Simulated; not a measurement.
**Fm⁺ in [Rn] 5f12 7s1: an all-electron calculation**

What are the levels of the fermium ion Fm+, how large are its shells, and how does its energy divide?

The numbers are computed with a radial shooting solver on a logarithmic mesh, Libxc functionals (Dirac Kohn-Sham, B86b exchange with PBE correlation, spin-unpolarised, spherical densities, point nucleus; open shells fill j = l - 1/2 first), except any that are marked as measured or tabulated.

## 1. What is computed

- element: fermium (Z = 100)
- charge: +1
- electrons: 99
- configuration: [Rn] 5f12 7s1

In the logs a row gives level, spin channel, occupation and eigenvalue; Etot, Ekin, Encl (electron-nucleus), Eh (Hartree) and Exc are energies, all in hartree; err is the last residual, it the number of iterations.

## 2. The calculation

Input:

```text
Z 100
configuration [Rn] 5f12 7s1
relativity Dirac
functional b86_mgc,pbe
spin unpolarised
j_filling energy
nucleus point
c 137.035999084
```

On the command line:

```bash
> python run_ks.py task.json out
```

All runs below come from this command, one after another.

The log of the run:

```text
1s1/2   1   2.0000       -5239.86416119
2s1/2   1   2.0000       -1011.10500443
2p1/2   1   2.0000        -976.85030377
2p3/2   1   4.0000        -761.59976545
3s1/2   1   2.0000        -261.90677455
3p1/2   1   2.0000        -246.46539205
3p3/2   1   4.0000        -195.77990137
3d3/2   1   4.0000        -172.42514997
3d5/2   1   6.0000        -162.70868262
4s1/2   1   2.0000         -69.97164518
4p1/2   1   2.0000         -62.87173368
4p3/2   1   4.0000         -49.11306838
4d3/2   1   4.0000         -38.17090852
4d5/2   1   6.0000         -35.73389588
4f5/2   1   6.0000         -21.31627057
4f7/2   1   8.0000         -20.63948185
5s1/2   1   2.0000         -16.22154900
5p1/2   1   2.0000         -13.30657736
5p3/2   1   4.0000          -9.74791793
5d3/2   1   4.0000          -5.54969425
5d5/2   1   6.0000          -5.02499829
5f5/2   1   6.0000          -0.46448891
5f7/2   1   6.0000          -0.39267811
6s1/2   1   2.0000          -2.44333493
6p1/2   1   2.0000          -1.58475013
6p3/2   1   4.0000          -1.04718960
7s1/2   1   1.0000          -0.35302834
Etot -34925.07191534736
Ekin 45302.23049660734
Encl -92503.6898593256
Eh 12839.960493772433
Exc -563.5730464015368
err 1.737052936874079e-08
it 14
```

Residual by iteration: 2.2e+01, 1.1e+01, 2.1e+00, 3.2e-01, 4.5e-01, 2.1e-02, 1.2e-02, 4.1e-04, 2.5e-04, 5.5e-05, 1.3e-05, 2.0e-06, 1.7e-08, 1.7e-08.

## 3. Shells

Radial moments (bohr):

```
level  occupation  energy (eV)      <r>  outermost maximum (interpolated)  90 % within  nodes
1s1/2           2      -142584  0.01196                           0.00688       0.0224      0
2s1/2           2       -27514  0.04936                            0.0424       0.0787      1
2p1/2           2       -26581  0.03948                            0.0295       0.0677      0
2p3/2           4       -20724  0.05089                            0.0396       0.0828      0
3s1/2           2      -7126.8   0.1292                             0.120        0.191      2
3p1/2           2      -6706.7   0.1208                             0.111        0.184      1
3p3/2           4      -5327.4   0.1412                             0.131        0.212      1
3d3/2           4      -4691.9   0.1211                            0.0998        0.188      0
3d5/2           6      -4427.5   0.1270                             0.105        0.196      0
4s1/2           2      -1904.0   0.2787                             0.267        0.399      3
4p1/2           2      -1710.8   0.2759                             0.263        0.400      2
4p3/2           4      -1336.4   0.3147                             0.300        0.454      2
4d3/2           4      -1038.7   0.3084                             0.286        0.456      1
4d5/2           6      -972.37   0.3195                             0.297        0.471      1
4f5/2           6      -580.05   0.3022                             0.248        0.464      0
4f7/2           8      -561.63   0.3075                             0.252        0.471      0
5s1/2           2      -441.41   0.5668                             0.544        0.799      4
5p1/2           2      -362.09   0.5843                             0.555        0.830      3
5p3/2           4      -265.25   0.6660                             0.629        0.946      3
5d3/2           4      -151.01   0.7283                             0.666         1.06      2
5d5/2           6      -136.74   0.7563                             0.689         1.10      2
6s1/2           2      -66.487    1.255                              1.14         1.79      5
6p1/2           2      -43.123    1.402                              1.24         2.03      4
6p3/2           4      -28.495    1.690                              1.46         2.47      4
5f5/2           6      -12.639    1.100                             0.818         1.78      1
5f7/2           6      -10.685    1.147                             0.836         1.87      1
7s1/2           1       -9.606    3.489                              3.02         5.08      6
```

Radial density 4πr²ρ:

```
r (bohr)  4πr²ρ (e/bohr)
0.000587           19.76
0.000941           35.03
 0.00152           59.99
 0.00246           95.58
 0.00394           135.2
 0.00637           162.0
  0.0103           156.0
  0.0165           141.4
  0.0267           175.5
  0.0428           192.7
  0.0691           162.0
   0.112           193.9
   0.179           127.3
   0.289           137.6
   0.468           54.86
   0.750           42.92
    1.21           18.31
    1.94           5.258
    3.14          0.7997
    5.07          0.1180
```

Slater integrals of the outer shells (eV):

```
integral        shells   value
      F0  7s1/2, 7s1/2   7.034
      F0  7s1/2, 5f7/2   8.906
      G3  7s1/2, 5f7/2   0.517
      F0  7s1/2, 5f5/2   8.936
      G3  7s1/2, 5f5/2   0.470
      F0  7s1/2, 6p3/2   8.584
      G1  7s1/2, 6p3/2   1.150
      F0  5f7/2, 5f7/2  21.874
      F2  5f7/2, 5f7/2  10.629
      F4  5f7/2, 5f7/2   6.882
```

X-ray form factor f at sin θ/λ (1/Å): 0.05: 97.81, 0.15: 90.37, 0.25: 80.71, 0.4: 67.45, 0.6: 54.66, 1: 39.26, 1.5: 27.99.

## 4. Summary of results

| quantity | value |
| --- | --- |
| total energy | -34925.0719 hartree |
| exchange-correlation share of it | 1.61 % |
| −T/E | 1.2971 |
| highest occupied level | 7s1/2, -9.606 eV |
| most extended occupied level | 7s1/2, <r> = 3.49 bohr |
| radius at density 0.001 e/bohr³ | 4.36 bohr |
| maxima of the radial density | 4 |
| ionisation energy, NIST | 12.4 (semi-emp.) eV |

**Reading.** 7 principal shells are occupied and 4 maxima appear in the radial density; where shells overlap, one shows as a shoulder or not at all. −T/E is 1.297: with relativity the kinetic term as defined here no longer equals −E. Minus the highest eigenvalue, 9.606 eV, is 77 % of the tabulated ionisation energy (12.4 eV); the potential of a semilocal functional falls off too fast, so its top eigenvalue is too shallow. Spin polarisation and multiplet splitting are left out.

Time and hardware: the run behind this took 0.29 s of wall time on one thread (processor not recorded).
